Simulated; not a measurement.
# H4SSiTeZn: one molecule under many settings

How do the results and run time of H4SSiTeZn respond when the settings are drawn wide?

Method: the settings change from run to run; program: unnamed code, Gaussian basis.

**1. The relaxed structure**

An earlier PBE0-D4 in a triple-zeta def2 set relaxation fixed the geometry. Te takes a core potential in def2 sets; no spin-orbit term is included.

SMILES `[ZnH][S][SiH2][TeH]`, 8 atoms, charge 0, spin multiplicity 1.

Atoms are counted from 1 here; the program's logs count them from 0.

Bond lengths: Zn1–S2 2.237 Å, Zn1–H5 1.541 Å, S2–Si3 2.090 Å, Si3–Te4 2.540 Å, Si3–H6 1.486 Å, Si3–H7 1.484 Å, Te4–H8 1.659 Å. Angles: S2–Zn1–H5 156.2°, Zn1–S2–Si3 91.5°, S2–Si3–Te4 108.8°, S2–Si3–H6 114.6°, S2–Si3–H7 113.6°, Te4–Si3–H6 101.6°, Te4–Si3–H7 108.3°, H6–Si3–H7 109.2°, Si3–Te4–H8 91.0°.

**2. wB97X-V/def2-SVP**

Input file in.yaml:

```yaml
crystal:
  periodic: [false, false, false]
  atoms:
    - {symbol: Zn, position_ang: [-0.866841, 0.845093, -1.495231]}
    - {symbol: S, position_ang: [1.208605, 0.009542, -1.485654]}
    - {symbol: Si, position_ang: [1.160189, -0.231912, 0.589760]}
    - {symbol: Te, position_ang: [-1.237747, 0.024435, 1.388029]}
    - {symbol: H, position_ang: [-2.122937, 1.495250, -2.107606]}
    - {symbol: H, position_ang: [1.846068, 0.841568, 1.354306]}
    - {symbol: H, position_ang: [1.663361, -1.551476, 1.045181]}
    - {symbol: H, position_ang: [-1.650698, -1.432489, 0.711214]}
basis:
  gaussian: {orbitals: def2-SVP}
hamiltonian: {xc: {name: wB97X-V}}
```

Launch:

```sh
$ dft run in.yaml --threads 4 --pin off --events-out ev --progress --plain --max-ram 10444MiB
```

The log of the run:

```text
Functional definition: wB97X-V
  name "wB97X-V"
  cite "Mardirossian & Head-Gordon, Phys. Chem. Chem. Phys. 16, 9904 (2014) doi:10.1039/C3CP54374A"
  cite "Becke, J. Chem. Phys. 107, 8554 (1997) doi:10.1063/1.475007"
  cite "Vydrov & Van Voorhis, J. Chem. Phys. 133, 244103 (2010) doi:10.1063/1.3521275"
  parameter omega = 0.3/bohr
  parameter cx = 0.167
  parameter cx1 = 0.603
  parameter cx2 = 1.194
  parameter css0 = 0.556
  parameter css1 = -0.257
  parameter cos0 = 1.219
  parameter cos1 = -1.850
  parameter b = 6.0
  parameter c = 0.01
  exchange = spin_sum(e_x_unif_sr(omega)*poly(b97_u_x, 1 - cx, cx1, cx2)) + cx*exact_x_sr(omega) + exact_x_lr(omega)
  correlation = spin_sum(e_c_pw_same_spin*poly(b97_u_same, css0, css1))
      + integral(e_c_pw_opposite_spin*poly(b97_u_opposite, cos0, cos1)) + vv10(b, c)
1163 factors; integrals over basis functions are off by at most 1.1e-3 eV
320 factors; integrals over basis functions are off by at most 1.9e-5 eV
mean field evaluation 1: about -74470.4838 eV, gradient 2.7e1 eV
mean field evaluation 2: about -74471.0954 eV, gradient 2.6e1 eV
mean field evaluation 4: about -74472.1237 eV, gradient 1.2e0 eV
mean field evaluation 8: about -74472.1926 eV, gradient 5.6e-2 eV
mean field evaluation 16: about -74472.1926 eV, gradient 1.4e-4 eV
mean field -74472.19261676 eV, -2736.8025996007 hartree, gradient 3.7e-5 eV, S^2 0.000000; 0 other end points of the search recorded, 0 dependent functions left out
reference -74472.19261454 eV, -2736.8025995193 hartree; 44, 44 occupied and 69, 69 virtual orbitals, 1163 factors
Total energy: -74472.19261454 eV, -2736.8025995193 hartree
```

Wall time 4.3 s (4 threads of Intel Xeon Platinum 8488C, shared host); peak memory 0.44 GiB.

**3. SPW92/def2-TZVPP**

This run has multiplicity 3, atoms shaken by 0.08 Å.

Input file in.yaml:

```yaml
crystal:
  periodic: [false, false, false]
  atoms:
    - {symbol: Zn, position_ang: [-0.800568, 0.839763, -1.492057]}
    - {symbol: S, position_ang: [1.228969, -0.014427, -1.386582]}
    - {symbol: Si, position_ang: [1.138773, -0.340758, 0.654369]}
    - {symbol: Te, position_ang: [-1.108208, 0.061716, 1.391856]}
    - {symbol: H, position_ang: [-2.132270, 1.326820, -2.157560]}
    - {symbol: H, position_ang: [1.848995, 0.714889, 1.267067]}
    - {symbol: H, position_ang: [1.718764, -1.505018, 1.077354]}
    - {symbol: H, position_ang: [-1.707102, -1.489853, 0.687650]}
basis:
  gaussian: {orbitals: def2-TZVPP}
magnetization: {spin_polarized: true, initial_magnetization: 2}
hamiltonian: {xc: {name: SPW92}}
```

The command is unchanged.

The log of the run:

```text
Functional definition: SPW92
  name "SPW92"
  cite "Dirac, Proc. Camb. Phil. Soc. 26, 376 (1930) doi:10.1017/S0305004100016108"
  cite "Slater, Phys. Rev. 81, 385 (1951) doi:10.1103/PhysRev.81.385"
  cite "Perdew & Wang, Phys. Rev. B 45, 13244 (1992) doi:10.1103/PhysRevB.45.13244"
  exchange = slater_x
  correlation = pw_c
1693 factors; their error is unknown
mean field evaluation 1: about -74322.4122 eV, gradient 5.9e1 eV
mean field evaluation 2: about -74271.2735 eV, gradient 1.5e2 eV
mean field evaluation 4: about -74323.9480 eV, gradient 3.0e1 eV
mean field evaluation 8: about -74331.3536 eV, gradient 1.4e0 eV
mean field evaluation 16: about -74331.2225 eV, gradient 2.8e-2 eV
mean field evaluation 32: about -74331.2225 eV, gradient 2.0e-5 eV
mean field evaluation 64: about -74331.2078 eV, gradient 4.3e-1 eV
mean field evaluation 96: about -74331.2008 eV, gradient 3.1e-1 eV
mean field -74331.22252671 eV, -2731.6220443443 hartree, gradient 3.6e-6 eV, S^2 2.002477; 8 other end points of the search recorded, 0 dependent functions left out
reference -74331.22257194 eV, -2731.6220460065 hartree; 45, 43 occupied and 209, 211 virtual orbitals, 1693 factors
Total energy: -74331.22257194 eV, -2731.6220460065 hartree
```

It took 8 s on 4 threads of Intel Xeon Platinum 8488C, shared host; peak memory 0.64 GiB.

⟨S²⟩ 2.002.

**4. RPA/def2-TZVPD**

This run has charge +1, multiplicity 2, restricted open-shell orbitals.

Input file in.yaml:

```yaml
crystal:
  periodic: [false, false, false]
  atoms:
    - {symbol: Zn, position_ang: [-0.866841, 0.845093, -1.495231]}
    - {symbol: S, position_ang: [1.208605, 0.009542, -1.485654]}
    - {symbol: Si, position_ang: [1.160189, -0.231912, 0.589760]}
    - {symbol: Te, position_ang: [-1.237747, 0.024435, 1.388029]}
    - {symbol: H, position_ang: [-2.122937, 1.495250, -2.107606]}
    - {symbol: H, position_ang: [1.846068, 0.841568, 1.354306]}
    - {symbol: H, position_ang: [1.663361, -1.551476, 1.045181]}
    - {symbol: H, position_ang: [-1.650698, -1.432489, 0.711214]}
basis:
  gaussian: {orbitals: def2-TZVPD}
total_charge: 1
magnetization: {spin_polarized: false, initial_magnetization: 1}
hamiltonian: {xc: {name: HSE06}}
correlation: {method: rpa}
```

Launched as before.

The log of the run:

```text
Functional definition: HSE06
  name "HSE06"
  cite "Heyd, Scuseria & Ernzerhof, J. Chem. Phys. 118, 8207 (2003) doi:10.1063/1.1564060"
  cite "Krukau, Vydrov, Izmaylov & Scuseria, J. Chem. Phys. 125, 224106 (2006) doi:10.1063/1.2404663"
  cite "Heyd & Scuseria, J. Chem. Phys. 120, 7274 (2004) doi:10.1063/1.1668634"
  cite "Ernzerhof & Perdew, J. Chem. Phys. 109, 3313 (1998) doi:10.1063/1.476928"
  cite "Perdew, Burke & Ernzerhof, Phys. Rev. Lett. 77, 3865 (1996) doi:10.1103/PhysRevLett.77.3865"
  parent pbe
  parameter a = 0.25
  parameter omega = 0.11/bohr
  # The whole range is PBE's own exchange, as in plane waves. The composition of these papers is wPBEh.
  exchange = pbe_x - a*pbe_x_sr(omega) + a*exact_x_sr(omega)
  correlation = pbe_c
1801 factors; integrals over basis functions are off by at most 1.0e-3 eV
159 factors; integrals over basis functions are off by at most 5.8e-6 eV
mean field evaluation 1: about -74464.9676 eV, gradient 5.2e1 eV
mean field evaluation 2: about -74465.1350 eV, gradient 5.1e1 eV
mean field evaluation 4: about -74470.0717 eV, gradient 1.7e1 eV
mean field evaluation 8: about -74471.1679 eV, gradient 1.5e0 eV
mean field evaluation 16: about -74471.1838 eV, gradient 2.8e-1 eV
mean field evaluation 32: about -74471.1817 eV, gradient 6.4e-1 eV
mean field evaluation 64: about -74471.1785 eV, gradient 5.4e-1 eV
mean field -74471.18416513 eV, -2736.7655396868 hartree, gradient 2.9e-6 eV, S^2 0.750000; 8 other end points of the search recorded, 0 dependent functions left out
mean field evaluation 96: about -74379.2223 eV, gradient 4.0e-1 eV
mean field evaluation 128: about -74379.2051 eV, gradient 5.7e-1 eV
19 core orbitals not correlated, not the lowest: weight in the atoms' cores, before any rotation towards them, 1.000 or more for the frozen orbitals, at most 0.000 for the correlated occupied ones
reference -74377.49640851 eV, -2733.3225781351 hartree; 25, 24 occupied and 191, 192 virtual orbitals, 1801 factors
Total energy: -74426.68582178 eV, -2735.1302557309 hartree
```

Wall time 65 s (4 threads of Intel Xeon Platinum 8488C, shared host); peak memory 1.4 GiB.

**5. wB97/def2-TZVPD**

Options: charge -1, multiplicity 2, restricted open-shell orbitals, atoms shaken by 0.03 Å, a grid of angular degree 11, a point charge of 1.00 e beside it.

Input file in.yaml:

```yaml
crystal:
  periodic: [false, false, false]
  atoms:
    - {symbol: Zn, position_ang: [-0.820521, 0.857736, -1.487572]}
    - {symbol: S, position_ang: [1.219302, 0.006187, -1.452088]}
    - {symbol: Si, position_ang: [1.158394, -0.231349, 0.570301]}
    - {symbol: Te, position_ang: [-1.183789, 0.013629, 1.411816]}
    - {symbol: H, position_ang: [-2.148983, 1.479967, -2.090805]}
    - {symbol: H, position_ang: [1.858865, 0.801985, 1.390968]}
    - {symbol: H, position_ang: [1.648668, -1.587381, 1.008171]}
    - {symbol: H, position_ang: [-1.638455, -1.450335, 0.717340]}
basis:
  gaussian: {orbitals: def2-TZVPD, final_grid: {core_spheres: 5, valence_spheres: 4, degree: 11}, point_charges: [{charge: 1.00, position_ang: [6.395, -0.984, -0.357]}]}
total_charge: -1
magnetization: {spin_polarized: false, initial_magnetization: 1}
hamiltonian: {xc: {name: wB97}}
```

Same command.

The log of the run:

```text
Functional definition: wB97
  name "wB97"
  cite "Chai & Head-Gordon, J. Chem. Phys. 128, 084106 (2008) doi:10.1063/1.2834918"
  cite "Becke, J. Chem. Phys. 107, 8554 (1997) doi:10.1063/1.475007"
  parameter omega = 0.4/bohr
  parameter cx1 = 1.13116
  parameter cx2 = -2.74915
  parameter cx3 = 12.0900
  parameter cx4 = -5.71642
  parameter css1 = -2.55352
  parameter css2 = 11.8926
  parameter css3 = -26.9452
  parameter css4 = 17.0927
  parameter cos1 = 3.99051
  parameter cos2 = -17.0066
  parameter cos3 = 1.07292
  parameter cos4 = 8.88211
  # The coefficients of nought are those of the uniform gas.
  exchange = spin_sum(e_x_unif_sr(omega)*poly(b97_u_x, 1, cx1, cx2, cx3, cx4)) + exact_x_lr(omega)
  correlation = spin_sum(e_c_pw_same_spin*poly(b97_u_same, 1, css1, css2, css3, css4))
      + integral(e_c_pw_opposite_spin*poly(b97_u_opposite, 1, cos1, cos2, cos3, cos4))
1685 factors; their error is unknown
632 factors; integrals over basis functions are off by at most 4.9e-5 eV
mean field evaluation 1: about -74498.4140 eV, gradient 4.3e1 eV
mean field evaluation 2: about -74495.4531 eV, gradient 6.8e1 eV
mean field evaluation 4: about -74501.3044 eV, gradient 4.5e0 eV
mean field evaluation 8: about -74501.9529 eV, gradient 8.8e-1 eV
mean field evaluation 16: about -74502.1249 eV, gradient 4.4e-2 eV
mean field -74502.07721018 eV, -2737.9008381526 hartree, gradient 5.7e-5 eV, S^2 0.750000; 0 other end points of the search recorded, 0 dependent functions left out
reference -74502.07721156 eV, -2737.9008382031 hartree; 45, 44 occupied and 190, 191 virtual orbitals, 1685 factors
Total energy: -74502.07721156 eV, -2737.9008382031 hartree
```

Run time: 8 s. Hardware: 4 threads of Intel Xeon Platinum 8488C, shared host; peak memory 0.87 GiB.

**6. B3LYP5/STO-3G**

This run has charge -1, multiplicity 2, restricted open-shell orbitals, atoms shaken by 0.08 Å.

Input file in.yaml:

```yaml
crystal:
  periodic: [false, false, false]
  atoms:
    - {symbol: Zn, position_ang: [-0.825115, 0.795211, -1.384710]}
    - {symbol: S, position_ang: [1.286899, 0.012808, -1.532178]}
    - {symbol: Si, position_ang: [1.317007, -0.288438, 0.619244]}
    - {symbol: Te, position_ang: [-1.325931, -0.194154, 1.457137]}
    - {symbol: H, position_ang: [-2.247167, 1.517435, -1.995624]}
    - {symbol: H, position_ang: [1.944983, 0.773517, 1.279985]}
    - {symbol: H, position_ang: [1.621776, -1.520008, 1.177642]}
    - {symbol: H, position_ang: [-1.662505, -1.418620, 0.812440]}
basis:
  gaussian: {orbitals: STO-3G}
total_charge: -1
magnetization: {spin_polarized: false, initial_magnetization: 1}
hamiltonian: {xc: {name: B3LYP5}}
output: {forces: true}
```

Same command.

The log of the run:

```text
Functional definition: B3LYP5
  name "B3LYP5"
  cite "Stephens, Devlin, Chabalowski & Frisch, J. Phys. Chem. 98, 11623 (1994) doi:10.1021/j100096a001"
  cite "Becke, Phys. Rev. A 38, 3098 (1988) doi:10.1103/PhysRevA.38.3098"
  cite "Lee, Yang & Parr, Phys. Rev. B 37, 785 (1988) doi:10.1103/PhysRevB.37.785"
  cite "Vosko, Wilk & Nusair, Can. J. Phys. 58, 1200 (1980) doi:10.1139/p80-159"
  parameter a0 = 0.2
  parameter ax = 0.72
  parameter ac = 0.81
  exchange = (1 - a0 - ax)*slater_x + ax*b88_x + a0*exact_x
  correlation = (1 - ac)*vwn5_c + ac*lyp_c
693 factors; integrals over basis functions are off by at most 2.4e-4 eV
mean field evaluation 1: about -243694.3044 eV, gradient 2.4e2 eV
mean field evaluation 2: about -243694.2591 eV, gradient 2.4e2 eV
mean field evaluation 4: about -243257.2536 eV, gradient 2.6e2 eV
mean field evaluation 8: about -244233.1397 eV, gradient 9.3e1 eV
mean field evaluation 16: about -244616.3786 eV, gradient 9.9e0 eV
mean field evaluation 32: about -244618.0490 eV, gradient 4.9e-3 eV
mean field evaluation 64: about -244503.2450 eV, gradient 9.7e1 eV
mean field evaluation 96: about -243497.5367 eV, gradient 3.1e2 eV
mean field evaluation 128: about -244606.9848 eV, gradient 4.8e1 eV
mean field evaluation 160: about -244618.0463 eV, gradient 2.5e-1 eV
mean field evaluation 192: about -244347.6384 eV, gradient 1.5e2 eV
mean field evaluation 224: about -244416.1401 eV, gradient 2.1e2 eV
mean field evaluation 256: about -244618.0474 eV, gradient 1.2e-2 eV
mean field -244618.04897441 eV, -8989.5474917408 hartree, gradient 5.2e-8 eV, S^2 0.750000; 13 other end points of the search recorded, 0 dependent functions left out
the calculation of the forces begins
reference -244618.04917388 eV, -8989.5474990712 hartree; 59, 58 occupied and 8, 9 virtual orbitals, 693 factors
Total energy: -244618.04917388 eV, -8989.5474990712 hartree
Atom 0 at    -0.825115     0.795211    -1.384710 Å, force    -2.540913     0.078808    -1.969062 eV/Å
Atom 1 at     1.286899     0.012808    -1.532178 Å, force    -0.746026     0.023161     1.911320 eV/Å
Atom 2 at     1.317007    -0.288438     0.619244 Å, force    -1.154647     1.594597    -2.950175 eV/Å
Atom 3 at    -1.325931    -0.194154     1.457137 Å, force     0.307703     5.611971     2.898198 eV/Å
Atom 4 at    -2.247167     1.517435    -1.995624 Å, force     3.461177    -0.890551     1.768246 eV/Å
Atom 5 at     1.944983     0.773517     1.279985 Å, force     1.070379     0.710577     0.731299 eV/Å
Atom 6 at     1.621776    -1.520008     1.177642 Å, force     1.425210    -1.557548     0.388826 eV/Å
Atom 7 at    -1.662505    -1.418620     0.812440 Å, force    -1.822883    -5.571014    -2.778652 eV/Å
Dipole moment:     0.216538    -0.292978     0.494758 e Å
```

Run time: 30 s. Hardware: 4 threads of Intel Xeon Platinum 8488C, shared host.

Largest force 6.487 eV/Å.

**7. r2SCAN0/def2-mTZVPP**

Input file in.yaml:

```yaml
crystal:
  periodic: [false, false, false]
  atoms:
    - {symbol: Zn, position_ang: [-0.866841, 0.845093, -1.495231]}
    - {symbol: S, position_ang: [1.208605, 0.009542, -1.485654]}
    - {symbol: Si, position_ang: [1.160189, -0.231912, 0.589760]}
    - {symbol: Te, position_ang: [-1.237747, 0.024435, 1.388029]}
    - {symbol: H, position_ang: [-2.122937, 1.495250, -2.107606]}
    - {symbol: H, position_ang: [1.846068, 0.841568, 1.354306]}
    - {symbol: H, position_ang: [1.663361, -1.551476, 1.045181]}
    - {symbol: H, position_ang: [-1.650698, -1.432489, 0.711214]}
basis:
  gaussian: {orbitals: def2-mTZVPP}
hamiltonian: {xc: {name: r2SCAN0}}
```

The command is unchanged.

The log of the run:

```text
Functional definition: r2SCAN0
  name "r2SCAN0"
  cite "Bursch, Neugebauer, Ehlert & Grimme, J. Chem. Phys. 156, 134105 (2022) doi:10.1063/5.0086040"
  cite "Furness, Kaplan, Ning, Perdew & Sun, J. Phys. Chem. Lett. 11, 8208 (2020) doi:10.1021/acs.jpclett.0c02405"
  cite "Furness, Kaplan, Ning, Perdew & Sun, J. Phys. Chem. Lett. 11, 9248 (2020) doi:10.1021/acs.jpclett.0c03077"
  parent r2scan
  parameter a = 0.25
  parameter k0 = 0.174
  parameter k1 = 0.065
  parameter a1 = 4.9479
  exchange = (1 - a)*r2scan_x(k0 = k0, k1 = k1, a1 = a1) + a*exact_x
  correlation = r2scan_c
1464 factors; integrals over basis functions are off by at most 7.6e-4 eV
mean field evaluation 1: about -74491.0165 eV, gradient 3.1e1 eV
mean field evaluation 2: about -74489.5143 eV, gradient 5.4e1 eV
mean field evaluation 4: about -74492.5940 eV, gradient 1.5e0 eV
mean field evaluation 8: about -74492.6841 eV, gradient 2.1e-1 eV
mean field evaluation 16: about -74492.6842 eV, gradient 6.7e-5 eV
mean field -74492.68417627 eV, -2737.5556505229 hartree, gradient 3.5e-5 eV, S^2 0.000000; 0 other end points of the search recorded, 0 dependent functions left out
reference -74492.68418783 eV, -2737.5556509480 hartree; 44, 44 occupied and 99, 99 virtual orbitals, 1464 factors
Total energy: -74492.68418783 eV, -2737.5556509480 hartree
```

Run time: 2.7 s. Hardware: 4 threads of Intel Xeon Platinum 8488C, shared host; peak memory 0.48 GiB.

**8. r2SCANh/def2-mTZVPP**

Options: high accuracy, the search for lower states set to full.

in.yaml, as its differences from that of step 7:

```diff
@@ -13,2 +13,5 @@
   gaussian: {orbitals: def2-mTZVPP}
-hamiltonian: {xc: {name: r2SCAN0}}
+hamiltonian: {xc: {name: r2SCANh}}
+accuracy: high
+scf: {lower_state_search: full}
+output: {forces: true}
```

Launched as before.

The log of the run:

```text
Functional definition: r2SCANh
  name "r2SCANh"
  cite "Bursch, Neugebauer, Ehlert & Grimme, J. Chem. Phys. 156, 134105 (2022) doi:10.1063/5.0086040"
  cite "Furness, Kaplan, Ning, Perdew & Sun, J. Phys. Chem. Lett. 11, 8208 (2020) doi:10.1021/acs.jpclett.0c02405"
  cite "Furness, Kaplan, Ning, Perdew & Sun, J. Phys. Chem. Lett. 11, 9248 (2020) doi:10.1021/acs.jpclett.0c03077"
  parent r2scan
  parameter a = 0.1
  parameter k0 = 0.174
  parameter k1 = 0.065
  parameter a1 = 4.9479
  exchange = (1 - a)*r2scan_x(k0 = k0, k1 = k1, a1 = a1) + a*exact_x
  correlation = r2scan_c
3005 factors; integrals over basis functions are off by at most 1.1e-8 eV
mean field evaluation 1: about -74491.4993 eV, gradient 3.9e1 eV
mean field evaluation 2: about -74491.5881 eV, gradient 3.9e1 eV
mean field evaluation 4: about -74493.7917 eV, gradient 4.1e0 eV
mean field evaluation 8: about -74493.8408 eV, gradient 6.3e-1 eV
mean field evaluation 16: about -74493.8421 eV, gradient 4.0e-5 eV
mean field evaluation 32: about -74493.7591 eV, gradient 1.1e0 eV
mean field evaluation 64: about -74493.8421 eV, gradient 2.1e-2 eV
mean field -74493.84206621 eV, -2737.5982021935 hartree, gradient 2.8e-8 eV, S^2 0.000000; 2 other end points of the search recorded, 0 dependent functions left out
the calculation of the forces begins
reference -74493.84206719 eV, -2737.5982022296 hartree; 44, 44 occupied and 99, 99 virtual orbitals, 3005 factors
Total energy: -74493.84206719 eV, -2737.5982022296 hartree
Atom 0 at    -0.866841     0.845093    -1.495231 Å, force    -0.115627     0.064602    -0.052784 eV/Å
Atom 1 at     1.208605     0.009542    -1.485654 Å, force    -0.031951     0.028415    -0.152286 eV/Å
Atom 2 at     1.160189    -0.231912     0.589760 Å, force     0.191463    -0.048025     0.149688 eV/Å
Atom 3 at    -1.237747     0.024435     1.388029 Å, force    -0.145628    -0.006038     0.041554 eV/Å
Atom 4 at    -2.122937     1.495250    -2.107606 Å, force     0.151835    -0.074932     0.059942 eV/Å
Atom 5 at     1.846068     0.841568     1.354306 Å, force    -0.037686    -0.054673    -0.036080 eV/Å
Atom 6 at     1.663361    -1.551476     1.045181 Å, force    -0.021259     0.069712    -0.018851 eV/Å
Atom 7 at    -1.650698    -1.432489     0.711214 Å, force     0.008853     0.020939     0.008816 eV/Å
Dipole moment:    -0.159411    -0.063100     0.358892 e Å
```

Wall time 16 s (4 threads of Intel Xeon Platinum 8488C, shared host); peak memory 0.93 GiB.

Largest force 0.248 eV/Å, dipole 1.91 D.

(Part 1 of 2 ends here.)
